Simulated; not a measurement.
**Taking charge from the 6s level of Tl⁺ in fractions**

What happens to E and to the 6s eigenvalue of Tl⁺ when a fraction of an electron is removed? The exact functional would give straight lines between whole numbers for a frontier level.

The numbers are computed with a radial shooting solver on a logarithmic mesh, Libxc functionals (Dirac Kohn-Sham, PBEsol, spin-unpolarised, spherical densities, finite nucleus), except any that are marked as measured or tabulated.

### 1 The system

- element: thallium (Z = 81)
- charge: +1
- electrons: 80
- configuration: [Hg]
- nuclear rms radius: 5.4759 fm

The outer shells:

Tl⁺
```
[Xe] core
4f [↑↓][↑↓][↑↓][↑↓][↑↓][↑↓][↑↓]
5d [↑↓][↑↓][↑↓][↑↓][↑↓]
6s [↑↓]
```

### 2 Start: [Hg]

The run's settings:

```text
Z 81
configuration [Hg]
relativity Dirac
functional pbe_sol,pbe_sol
spin unpolarised
j_filling energy
nucleus finite rms 5.4759 fm
c 137.035999084
```

### 3 0.1 electron removed from 6s

Settings, as their differences from step 2:

```diff
@@ -1,3 +1,3 @@
 Z 81
-configuration [Hg]
+configuration [Xe] 4f14 5d10 6s1.9
 relativity Dirac
```

### 4 0.2 electron removed from 6s

Settings, as their differences from step 3:

```diff
@@ -1,3 +1,3 @@
 Z 81
-configuration [Xe] 4f14 5d10 6s1.9
+configuration [Xe] 4f14 5d10 6s1.8
 relativity Dirac
```

### 5 0.3 electron removed from 6s

Settings, as their differences from step 4:

```diff
@@ -1,3 +1,3 @@
 Z 81
-configuration [Xe] 4f14 5d10 6s1.8
+configuration [Xe] 4f14 5d10 6s1.7
 relativity Dirac
```

### 6 0.4 electron removed from 6s

Settings, as their differences from step 5:

```diff
@@ -1,3 +1,3 @@
 Z 81
-configuration [Xe] 4f14 5d10 6s1.7
+configuration [Xe] 4f14 5d10 6s1.6
 relativity Dirac
```

### 7 0.5 electron removed from 6s

Settings, as their differences from step 6:

```diff
@@ -1,3 +1,3 @@
 Z 81
-configuration [Xe] 4f14 5d10 6s1.6
+configuration [Xe] 4f14 5d10 6s1.5
 relativity Dirac
```

### 8 0.6 electron removed from 6s

Settings, as their differences from step 7:

```diff
@@ -1,3 +1,3 @@
 Z 81
-configuration [Xe] 4f14 5d10 6s1.5
+configuration [Xe] 4f14 5d10 6s1.4
 relativity Dirac
```

### 9 0.7 electron removed from 6s

Settings, as their differences from step 8:

```diff
@@ -1,3 +1,3 @@
 Z 81
-configuration [Xe] 4f14 5d10 6s1.4
+configuration [Xe] 4f14 5d10 6s1.3
 relativity Dirac
```

### 10 0.8 electron removed from 6s

Settings, as their differences from step 9:

```diff
@@ -1,3 +1,3 @@
 Z 81
-configuration [Xe] 4f14 5d10 6s1.3
+configuration [Xe] 4f14 5d10 6s1.2
 relativity Dirac
```

### 11 0.9 electron removed from 6s

Settings, as their differences from step 10:

```diff
@@ -1,3 +1,3 @@
 Z 81
-configuration [Xe] 4f14 5d10 6s1.2
+configuration [Xe] 4f14 5d10 6s1.1
 relativity Dirac
```

### 12 1 electron removed from 6s

Settings, as their differences from step 11:

```diff
@@ -1,3 +1,3 @@
 Z 81
-configuration [Xe] 4f14 5d10 6s1.1
+configuration [Xe] 4f14 5d10 6s1
 relativity Dirac
```

Before running it: what results should come out? Wanted: for each run, removed; E − E(0); eigenvalue; E minus straight line.

The runs gave:

```
removed (e)  E − E(0) (eV)  eigenvalue (eV)  E minus straight line (eV)
          0          0.000          -16.369                       0.000
        0.1          1.681          -17.245                      -0.403
        0.2          3.449          -18.128                      -0.718
        0.3          5.306          -19.016                      -0.945
        0.4          7.253          -19.912                      -1.082
        0.5          9.289          -20.813                      -1.130
        0.6         11.416          -21.720                      -1.087
        0.7         13.633          -22.634                      -0.953
        0.8         15.942          -23.552                      -0.728
        0.9         18.344          -24.477                      -0.410
          1         20.838          -25.406                       0.000
```

**Reading.** Removing the whole electron costs 20.838 eV, against 16.369 eV from minus the starting eigenvalue. Slater's transition state, half an electron removed, gives 20.813 eV. The trapezoid integral of minus the eigenvalue gives 20.838 eV over the range, against 20.838 eV from the energies (Janak's theorem). The eigenvalue moves by 9.04 eV per electron. E bends below the straight line by 1.13 eV at 0.5 electron removed: the delocalisation error of the functional. NIST lists 20.428 eV (measured) for the ionisation energy of Tl⁺.

**Sources of the measured values.**

From NIST: ionisation energy of Tl⁺ 20.4283 eV.

Timing: 11 timed runs behind this needed 0.15 s of wall time each, on one thread (processor not recorded).
